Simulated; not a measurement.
# Diffusion barrier of Zr in ZrS2

How high is the barrier in ZrS2 when interstitial Zr hops to an equivalent place? Supercell of 24 sites; relaxed ends, then a climbing-image band.

Computed with an electronic-structure code (DFT PBE, scalar-relativistic, plane waves, PAW, unless a step's input says otherwise).

4 further runs of the same task are left out: 4 set aside as unsound or not needed.

**1. Starting point**

The structure is trigonal, space group P-3m1 (No. 164). Conventional cell: a = 3.685 Å, b = 3.685 Å, c = 6.758 Å, α = 90.00°, β = 90.00°, γ = 120.00°. Around Zr (site symmetry -3m) lie 6 S at 2.57 Å. Around S (site symmetry 3m) lie 3 Zr at 2.57 Å.

Coordinates:

```xyz
3
Lattice="3.6852 0.0000 0.0000 -1.8426 3.1915 0.0000 0.0000 0.0000 6.7579" Properties=species:S:1:pos:R:3 pbc="T T T"
Zr    0.0000    0.0000    0.0000
S     1.8426    1.0638    5.3096
S     0.0000    2.1277    1.4483
```

It goes back to an entry of the Materials Project.

This cell was relaxed beforehand with the same method: volume 26.49 Å³/atom, gap on the mesh 1.14 eV.

**2. Relaxing the first end**

The supercell's rows are -1 -2 1; -1 -2 -1; 3 2 0 in vectors of the relaxed cell. Atom 25 is the Zr that will move.

input.yaml

```yaml
crystal:
  lattice:
    - [-1.0e-10, -6.3829682949, 6.757906724]
    - [-1.0e-10, -6.3829682949, -6.757906724]
    - [7.3704169266, 6.3829682948, 0.0]
  atoms:
    - { symbol: Zr, position: [0.875, 0.875, 0.25] }
    - { symbol: Zr, position: [0.5, 0.5, 1.0] }
    - { symbol: Zr, position: [0.75, 0.75, 0.5] }
    - { symbol: Zr, position: [0.375, 0.375, 0.25] }
    - { symbol: Zr, position: [0.0, 0.0, 0.0] }
    - { symbol: Zr, position: [0.625, 0.625, 0.75] }
    - { symbol: Zr, position: [0.25, 0.25, 0.5] }
    - { symbol: Zr, position: [0.125, 0.125, 0.75] }
    - { symbol: S, position: [0.3095084477, 0.5238248857, 0.5] }
    - { symbol: S, position: [0.9345084477, 0.1488248857, 0.25] }
    - { symbol: S, position: [0.1845084477, 0.3988248857, 0.75] }
    - { symbol: S, position: [0.8095084477, 0.0238248857, 0.5] }
    - { symbol: S, position: [0.4345084477, 0.6488248857, 0.25] }
    - { symbol: S, position: [0.0595084477, 0.2738248857, 0.0] }
    - { symbol: S, position: [0.6845084477, 0.8988248857, 0.75] }
    - { symbol: S, position: [0.5595084477, 0.7738248857, 0.0] }
    - { symbol: S, position: [0.8154915523, 0.6011751143, 0.25] }
    - { symbol: S, position: [0.4404915523, 0.2261751143, 1.0] }
    - { symbol: S, position: [0.6904915523, 0.4761751143, 0.5] }
    - { symbol: S, position: [0.3154915523, 0.1011751143, 0.25] }
    - { symbol: S, position: [0.9404915523, 0.7261751143, 0.0] }
    - { symbol: S, position: [0.5654915523, 0.3511751143, 0.75] }
    - { symbol: S, position: [0.1904915523, 0.9761751143, 0.5] }
    - { symbol: S, position: [0.0654915523, 0.8511751143, 0.75] }
    - { symbol: Zr, position: [0.2570984855, 0.7378489866, -0.0041339122] }
basis:
  ecutwfc: 420
  xc_grid: 2
kpoints:
  mp_grid: { grid: [2, 2, 2], shift: [0.5, 0.5, 0.5] }
hamiltonian:
  xc: pbe
scf:
  occupations: { method: gaussian, width: 0.02 }
output:
  forces: true
  stress: false
  eigenvalues: true
relax:
  adjacent_minimum: "off"
  f_tol: 0.02
  max_steps: 60
```

The run is started by

```
dft run input.yaml --threads 4 --pin off --max-ram 10240MiB --backend cpu --events-out ev --progress --plain --runs-dir out
```

What it wrote, shortened:

```text
Warning: RAYON_NUM_THREADS=4 ignored (pool sized by the plan → 4); use --threads N
[...]
Pseudopotentials: kind: paw
Pseudopotential: Zr, paw, valence charge 12, recommended cutoff 420 eV (normal), Zr.paw
Pseudopotential: S, paw, valence charge 6, recommended cutoff 420 eV (normal), S.paw
Functional definition: PBE
[...]
Crystal: 25 atoms, lattice volume = 635.853 Å³
Basis set: ecut = 420 eV, 12415 PW (Γ), exchange–correlation on 128×128×144 points (8 copies of the dense FFT grid, shifted against one another)
Bands: 127, of which v1, the nominal top of the filled ones, is band 102 counted from 1 (101 counted from 0)
Symmetry: 1 space group operations
Space group: P1 (ITA 1), of the structure as read, at distance tolerance 8.6e-5 Å
k-points: 4 of 8 (time reversal used)
[...]
SCF iter   1: F=—  HF=-52125.361915 eV  |F-HF|=—  |Δ(HF+E_count)|=         —  Δρ=5.02e-3  dr2=2.53e-1  ethr=1.77e-3  ⟨swp⟩=5.8  Hψ=1948  notcnv=0  defer=10
[...]
relax step   1: F+E_penalty+E_count = -52125.34372007 eV  Δ(F+E_penalty+E_count) = +0.000e0 eV  max|allowed force component| = 1.537e0 eV/Å  Δτ_max = 0.0000 Å  (7 SCF iters, dr2 threshold 1.00e-5 eV, accepted)
[...]
relax step   4: F+E_penalty+E_count = -52126.21160525 eV  Δ(F+E_penalty+E_count) = -4.050e-2 eV  max|allowed force component| = 8.684e-2 eV/Å  Δτ_max = 0.0709 Å  (7 SCF iters, dr2 threshold 1.62e-5 eV, accepted)
[...]
relax step   5: F+E_penalty+E_count = -52126.21787365 eV  Δ(F+E_penalty+E_count) = -6.268e-3 eV  max|allowed force component| = 2.044e-2 eV/Å  Δτ_max = 0.0462 Å  (10 SCF iters, dr2 threshold 4.71e-7 eV, accepted)
[...]
SCF iter  10: F=-52126.218547 eV  HF=-52126.218547 eV  |F-HF|=2.31e-8  |Δ(HF+E_count)|=   1.04e-8  Δρ=1.39e-6  dr2=3.01e-8  ethr=4.90e-11  ⟨swp⟩=9.0  Hψ=2069  notcnv=0
```

**3. More of the same log: Zr interstitial, charge +0, atoms relaxed**

The log, continued:

```text
SCF 6 converged in 10 iterations: F = -52126.218547 eV  dr2 = 3.01e-8
relax step   6: F+E_penalty+E_count = -52126.21854735 eV  Δ(F+E_penalty+E_count) = -6.737e-4 eV  max|allowed force component| = 1.099e-2 eV/Å  Δτ_max = 0.0091 Å  (10 SCF iters, accepted)
SCF converged after 10 iterations
Free energy (F): -52126.218547 eV
Harris-Foulkes:  -52126.218547 eV  (|F-HF|=2.31e-8)
Internal energy: -52126.213246 eV  (E = F + TS)
E sigma→0 (E₀):  -52126.215897 eV
Entropy (-TS):   -0.005302 eV (-0.212 meV/atom)
Fermi energy:    7.032209 eV
--- Per-component energies (eV) ---
  E_band       = -1722.174380
  E_kinetic    = 4689.151026
  E_local      = -13642.375762  (includes V_loc(G=0)·N_el)
  E_nonlocal   = 1157.823956
  E_hartree    = 4992.653394
  E_xc         = -3009.685775
  E_vxc        = -3117.624440  (∫ρ·V_xc dr)
  E_paw        = -36184.968018  (= ΣΔE_a)
  E_vpaw       = -794.452970  (= ΣTr[D̂ρ^β])
  E_aug_tail   = 0.000240  (compensation charges beyond the density's cutoff)
  E_ewald      = -10128.812307
  E_smearing   = -0.005302  (= −TS)
  E_closure    = 0.000000  (closes the sum)
  Σ components = -52126.218547   (vs F -52126.218547, Δ=0.00e0)
--- Forces (eV/Å), atoms counted from 1 ---
  atom   1  Zr    -0.00657125     0.00027187     0.00126116
  atom   2  Zr    -0.00138869    -0.00693209    -0.00235027
  atom   3  Zr     0.00184510     0.00105668    -0.00002456
  atom   4  Zr    -0.00800920    -0.00089759     0.00207606
  atom   5  Zr    -0.00024118     0.00362532     0.00576051
  atom   6  Zr     0.00663778     0.00056430     0.00080733
  atom   7  Zr    -0.00006214    -0.00005718    -0.00066744
  atom   8  Zr     0.00815609    -0.00127162     0.00065262
  atom   9  S     -0.00427913     0.00197055     0.00367051
  atom  10  S     -0.00042040    -0.00122428    -0.00018699
  atom  11  S     -0.00559247    -0.00180839     0.00723608
  atom  12  S      0.00356879     0.00269929     0.00302461
  atom  13  S      0.00508211    -0.00222933     0.00574680
  atom  14  S      0.00017151     0.01013765    -0.00652910
  atom  15  S      0.00009180    -0.00181817    -0.00037802
  atom  16  S      0.00019138     0.01054679    -0.01098738
  atom  17  S     -0.00228338     0.00410760     0.00013991
  atom  18  S      0.00028506    -0.00999853     0.00443694
  atom  19  S     -0.00443912    -0.00126260    -0.00397565
  atom  20  S      0.00584079    -0.00068971    -0.00622862
  atom  21  S      0.00092690    -0.00796501     0.01083643
  atom  22  S      0.00241504     0.00391023     0.00027621
  atom  23  S      0.00316562    -0.00079262    -0.00404115
  atom  24  S     -0.00688861    -0.00131632    -0.00674237
  atom  25  Zr     0.00180026    -0.00062440    -0.00381194
  max |Σ_I F_I| component: 2.64e-6 eV/Å
--- Band table (eV) ---
  k-point 0: bands = ["-43.4939", "-42.9334", "-42.9302", "-42.9225", "-42.9203", "-42.9165", "-42.9106", "-42.6895", "-42.6868", "-21.5644", "-21.5547", "-21.3275", "-21.0880", "-21.0590", "-21.0421", "-21.0376", "-21.0248", "-20.9858", "-20.9709", "-20.9560", "-20.9469", "-20.9375", "-20.9326", "-20.9184", "-20.9085", "-20.9035", "-20.8997", "-20.8984", "-20.8850", "-20.8771", "-20.7655", "-20.7617", "-20.7550", "-20.7395", "-20.6724", "-20.6393", "-6.3955", "-6.2945", "-6.1168", "-5.9106", "-5.8483", "-5.7998", "-5.7698", "-5.7255", "-5.6067", "-5.5244", "-5.4647", "-5.4574", "-5.4048", "-5.3425", "-5.2891", "-5.2334", "1.6905", "1.8246", "1.8289", "1.9587", "2.1734", "2.2653", "2.4133", "2.4446", "2.5188", "2.5947", "2.6587", "2.7209", "2.7386", "2.8328", "2.9048", "2.9246", "3.1248", "3.1347", "3.1964", "3.2528", "3.3632", "3.4549", "3.4897", "3.5023", "3.5268", "3.5698", "3.5847", "3.6087", "3.6319", "3.6674", "3.7565", "3.7749", "3.8856", "3.9729", "4.1476", "4.3272", "4.4283", "4.4309", "4.6271", "4.6708", "4.7858", "4.8275", "4.9052", "4.9499", "4.9766", "5.1430", "5.1565", "5.4332", "6.7468", "6.9572", "7.1519", "7.2397", "7.4903", "7.5729", "7.6419", "7.6680", "7.8518", "7.9759", "8.1266", "8.2454", "8.3598", "8.5270", "8.6340", "8.6634", "8.7326", "8.9126", "8.9778", "9.0600", "9.1492", "9.2955", "9.3445", "9.4351", "9.4703", "9.5017", "9.6194"]
  k-point 1: bands = ["-43.4939", "-42.9334", "-42.9302", "-42.9225", "-42.9203", "-42.9165", "-42.9106", "-42.6895", "-42.6868", "-21.5644", "-21.5547", "-21.3277", "-21.0880", "-21.0591", "-21.0420", "-21.0374", "-21.0248", "-20.9858", "-20.9709", "-20.9560", "-20.9469", "-20.9372", "-20.9326", "-20.9185", "-20.9085", "-20.9037", "-20.8997", "-20.8984", "-20.8850", "-20.8771", "-20.7660", "-20.7614", "-20.7553", "-20.7390", "-20.6730", "-20.6387", "-6.5404", "-6.1057", "-6.1056", "-5.9409", "-5.8327", "-5.8223", "-5.7803", "-5.7013", "-5.5889", "-5.5473", "-5.4834", "-5.4581", "-5.3732", "-5.3519", "-5.2958", "-5.2462", "1.4389", "1.7960", "1.8327", "2.0039", "2.1786", "2.2484", "2.3315", "2.4425", "2.5424", "2.5612", "2.5854", "2.6416", "2.7954", "2.8945", "2.8954", "2.9827", "3.1396", "3.2240", "3.2810", "3.3829", "3.4193", "3.4794", "3.5188", "3.5446", "3.5617", "3.5641", "3.6025", "3.6810", "3.6946", "3.7015", "3.7626", "3.8634", "3.8926", "4.0793", "4.1628", "4.1660", "4.3674", "4.4875", "4.5089", "4.5575", "4.7466", "4.7727", "4.9004", "4.9415", "4.9622", "5.1382", "5.3284", "5.3622", "6.7137", "7.0272", "7.0372", "7.2681", "7.4117", "7.4278", "7.5874", "7.7200", "7.8517", "8.0111", "8.0534", "8.1332", "8.3387", "8.3390", "8.5368", "8.6724", "8.8825", "9.0197", "9.0330", "9.1221", "9.1273", "9.1605", "9.2452", "9.3530", "9.4631", "9.4909", "9.5048"]
  k-point 2: bands = ["-43.4939", "-42.9340", "-42.9288", "-42.9240", "-42.9198", "-42.9163", "-42.9106", "-42.6895", "-42.6868", "-21.5644", "-21.5547", "-21.3276", "-21.0792", "-21.0768", "-21.0446", "-21.0378", "-20.9930", "-20.9885", "-20.9811", "-20.9670", "-20.9453", "-20.9346", "-20.9299", "-20.9187", "-20.9184", "-20.9033", "-20.9018", "-20.8890", "-20.8873", "-20.8765", "-20.7676", "-20.7560", "-20.7489", "-20.7481", "-20.6727", "-20.6390", "-6.5141", "-6.1545", "-6.0163", "-5.9856", "-5.8626", "-5.8197", "-5.7937", "-5.6470", "-5.6407", "-5.5380", "-5.5152", "-5.4532", "-5.4217", "-5.3200", "-5.2977", "-5.1985", "1.5128", "1.7707", "1.8063", "1.9597", "2.2930", "2.3610", "2.4480", "2.4796", "2.5087", "2.5397", "2.6618", "2.7357", "2.7837", "2.8146", "2.8992", "2.9138", "3.0488", "3.1095", "3.1846", "3.2440", "3.2668", "3.3644", "3.4164", "3.4496", "3.5409", "3.5802", "3.6301", "3.6951", "3.8194", "3.8836", "3.9109", "3.9251", "3.9374", "4.0860", "4.1597", "4.2033", "4.3919", "4.4561", "4.5043", "4.5723", "4.6150", "4.7482", "4.7877", "4.9946", "5.0661", "5.0916", "5.1642", "5.4238", "6.7797", "6.9465", "7.2550", "7.4010", "7.4304", "7.5477", "7.7215", "7.7612", "7.8329", "7.8954", "8.0219", "8.1562", "8.2353", "8.3400", "8.4301", "8.7354", "8.8209", "8.9419", "9.0591", "9.1377", "9.1706", "9.2115", "9.3418", "9.3714", "9.4305", "9.4952", "9.5352"]
  k-point 3: bands = ["-43.4939", "-42.9340", "-42.9288", "-42.9240", "-42.9198", "-42.9163", "-42.9106", "-42.6895", "-42.6868", "-21.5644", "-21.5547", "-21.3276", "-21.0792", "-21.0768", "-21.0446", "-21.0378", "-20.9930", "-20.9885", "-20.9811", "-20.9670", "-20.9453", "-20.9346", "-20.9299", "-20.9187", "-20.9184", "-20.9033", "-20.9018", "-20.8890", "-20.8873", "-20.8765", "-20.7676", "-20.7560", "-20.7489", "-20.7481", "-20.6727", "-20.6390", "-6.5143", "-6.1541", "-6.0162", "-5.9858", "-5.8626", "-5.8198", "-5.7936", "-5.6471", "-5.6405", "-5.5381", "-5.5152", "-5.4531", "-5.4217", "-5.3201", "-5.2977", "-5.1984", "1.5124", "1.7706", "1.8065", "1.9597", "2.2933", "2.3614", "2.4481", "2.4796", "2.5089", "2.5401", "2.6616", "2.7356", "2.7838", "2.8143", "2.8992", "2.9138", "3.0483", "3.1093", "3.1846", "3.2439", "3.2669", "3.3646", "3.4162", "3.4499", "3.5412", "3.5804", "3.6300", "3.6952", "3.8193", "3.8841", "3.9106", "3.9249", "3.9372", "4.0858", "4.1602", "4.2031", "4.3924", "4.4559", "4.5039", "4.5723", "4.6152", "4.7481", "4.7875", "4.9946", "5.0659", "5.0915", "5.1643", "5.4239", "6.7797", "6.9460", "7.2555", "7.4013", "7.4307", "7.5476", "7.7211", "7.7613", "7.8332", "7.8953", "8.0219", "8.1561", "8.2353", "8.3398", "8.4302", "8.7358", "8.8219", "8.9421", "9.0589", "9.1375", "9.1692", "9.2116", "9.3420", "9.3713", "9.4309", "9.4952", "9.5352"]
--- Relaxed structure (6 steps of the walk, 6 accepted, 0 SCFs on fresh bases) ---
  F+E_penalty+E_count = -52126.21854735 eV   max|allowed force component| = 1.099e-2 eV/Å
  atoms:
    - { symbol: Zr, position: [0.8801245828734586, 0.8794833405955952, 0.2596437234028811] }
    - { symbol: Zr, position: [0.49443025149223546, 0.5036282609655404, 0.9998505216235598] }
    - { symbol: Zr, position: [0.7503364472124994, 0.749524689352413, 0.49982136934014315] }
    - { symbol: Zr, position: [0.372314099685063, 0.3715488155579366, 0.24380874715167886] }
    - { symbol: Zr, position: [0.0060017359936835385, -0.004590875718926998, -0.00015640902708930656] }
    - { symbol: Zr, position: [0.6204135544994313, 0.6196291068657215, 0.740014254227066] }
    - { symbol: Zr, position: [0.2503370066512003, 0.2494954642084808, 0.49981305831548833] }
    - { symbol: Zr, position: [0.12828310524995623, 0.12741062864225117, 0.7558797143645525] }
    - { symbol: S, position: [0.3092777016003609, 0.5207638373444559, 0.4975035672669945] }
    - { symbol: S, position: [0.9365514745206105, 0.14514719557305628, 0.24695378854794958] }
    - { symbol: S, position: [0.17250964768937055, 0.4152422118482458, 0.7537683140192593] }
    - { symbol: S, position: [0.8115961364961646, 0.023118237307046763, 0.5021294391016358] }
    - { symbol: S, position: [0.41861547405696564, 0.6613382682663436, 0.24590081893613616] }
    - { symbol: S, position: [0.05783120941492606, 0.27187363921775654, -0.00019056092398256227] }
    - { symbol: S, position: [0.689396084903178, 0.8979848788125225, 0.7527106090237717] }
    - { symbol: S, position: [0.5435215263027704, 0.7839539244077813, -0.00010378376471349245] }
    - { symbol: S, position: [0.8111996044519486, 0.601136593302768, 0.24694931192391803] }
    - { symbol: S, position: [0.44280122258494364, 0.22711354148816149, 0.9998705387606488] }
    - { symbol: S, position: [0.6890066644873775, 0.47596275619842493, 0.4975824813849835] }
    - { symbol: S, position: [0.3279357020972492, 0.08370154548911167, 0.2458642451716856] }
    - { symbol: S, position: [0.9569966141906608, 0.715149707319264, -0.00024380052559008967] }
    - { symbol: S, position: [0.5640422095869401, 0.35400536283217593, 0.7527391155805045] }
    - { symbol: S, position: [0.1912760158911807, 0.9782759035754612, 0.502156559183404] }
    - { symbol: S, position: [0.08190483433031681, 0.8376429427890423, 0.7538308775862276] }
    - { symbol: Zr, position: [0.25039557923750727, 0.7493090103593694, -0.000230412871111662] }
```

It took 30 s on 4 threads of AMD EPYC 9R45 (Zen 5), shared host; peak memory 1.8 GiB.

The steps of the relaxation:

```
step  energy from step 1 (eV/cell)  largest force component (eV/Å)
   1                        0.0000                          1.5366
   2                       -0.8048                          0.3720
   3                       -0.8274                          0.5088
   4                       -0.8679                          0.0868
   5                       -0.8742                          0.0204
   6                       -0.8748                          0.0110
```

Step 1 is the start.

The largest move, 0.20 Å, is shared by several atoms, S20 among them.

[end of part 1 of 2]
